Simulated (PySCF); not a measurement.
**The bond of NaBr, level by level**

One job finds the state of NaBr, follows it along the bond with each method and fits the curves.

Computed with PySCF 2.14.0. Level: Na 6-31G(d,p), Br 6-31G(d,p), no relativity.

**1. Input**

The job is set up so:

```json
{
  "atoms": "Na, Br",
  "charge": "0",
  "basis": "Na 6-31G(d,p), Br 6-31G(d,p)",
  "Hamiltonian": "no relativity",
  "basis functions": "50",
  "electrons treated": "46",
  "masses in u": "22.9898, 78.9183",
  "levels": "PBE0, PBE, r²SCAN, LDA, BLYP, MN15, LC-ωPBE, HF, MP2, SCS-MP2, CCSD, CCSD(T)",
  "grid": "80 radial by 434 angular points",
  "occupations": "held fixed by the projection of orbital angular momentum",
  "dissociation limit": "Na + Br, each in its ground configuration",
  "starting distance in angstrom": "2.690",
  "values of 2S to try": "0, 2"
}
```

Launch:

```bash
$ OMP_NUM_THREADS=1 python dia.py task.json out
```

After this run come: PBE0 along the bond; Excited determinants; PBE (GGA); r²SCAN (meta-GGA); LDA (local density); BLYP (GGA); MN15; LC-ωPBE; RHF; Adding correlation.

Before running it: what results should come out? Wanted: for each run, Re; ωe; De; μ.

As calculated:

Lowest PBE0 solution found, without spin–orbit coupling: ¹Σ⁺ (singlet), closed shell. The other levels ran on it alone.

```csv
level,Re (Å),ωe (cm⁻¹),De (eV),μ (D)
RHF,2.545,292.1,2.80,-9.72
RHF-MP2,2.540,297.4,3.62,n/a
RHF-SCS-MP2,2.542,296.3,3.54,n/a
RHF-CCSD,2.542,296.7,3.50,n/a
RHF-CCSD(T),2.542,296.8,3.53,n/a
LDA,2.481,299.5,4.06,-8.45
PBE,2.523,289.1,3.68,-8.59
BLYP,2.532,285.3,3.57,-8.42
r²SCAN,2.517,295.0,3.85,-9.11
PBE0,2.514,295.4,3.68,-9.01
MN15,2.526,287.9,3.79,-9.23
LC-ωPBE,2.509,298.6,3.70,-9.33
measured,2.502038,302.1,n/a,n/a
```

De is counted to Na + Br in their ground configurations. A positive dipole means Na(−)Br(+).

Measured values: Huber and Herzberg, Constants of Diatomic Molecules, 1979.

Differences from the measured constants:

```csv
level,Re (mÅ),ωe (%)
RHF,+43,-3.3
RHF-MP2,+38,-1.6
RHF-SCS-MP2,+40,-1.9
RHF-CCSD,+39,-1.8
RHF-CCSD(T),+40,-1.8
LDA,-21,-0.9
PBE,+21,-4.3
BLYP,+30,-5.6
r²SCAN,+15,-2.3
PBE0,+12,-2.2
MN15,+24,-4.7
LC-ωPBE,+7,-1.2
```

In words: Against the measured constants, the bond length is nearest at LC-ωPBE (+7 mÅ) and farthest at RHF (+43 mÅ); the wavenumber is nearest at LDA (-0.9 %) and farthest at BLYP (-5.6 %). In a basis this small the correlated methods are far from their limit, so the ranking is that of method and basis together. Of the levels with a De here, RHF gives the least (2.80 eV) and LDA the most (4.06 eV).

Correlated steps freeze 10 core orbitals.

**Sources of the measured values.**

Huber and Herzberg, Constants of Diatomic Molecules, 1979 reports, for the gas: bond length Re 2.50204 Å; harmonic wavenumber ωe 302.1 cm⁻¹.
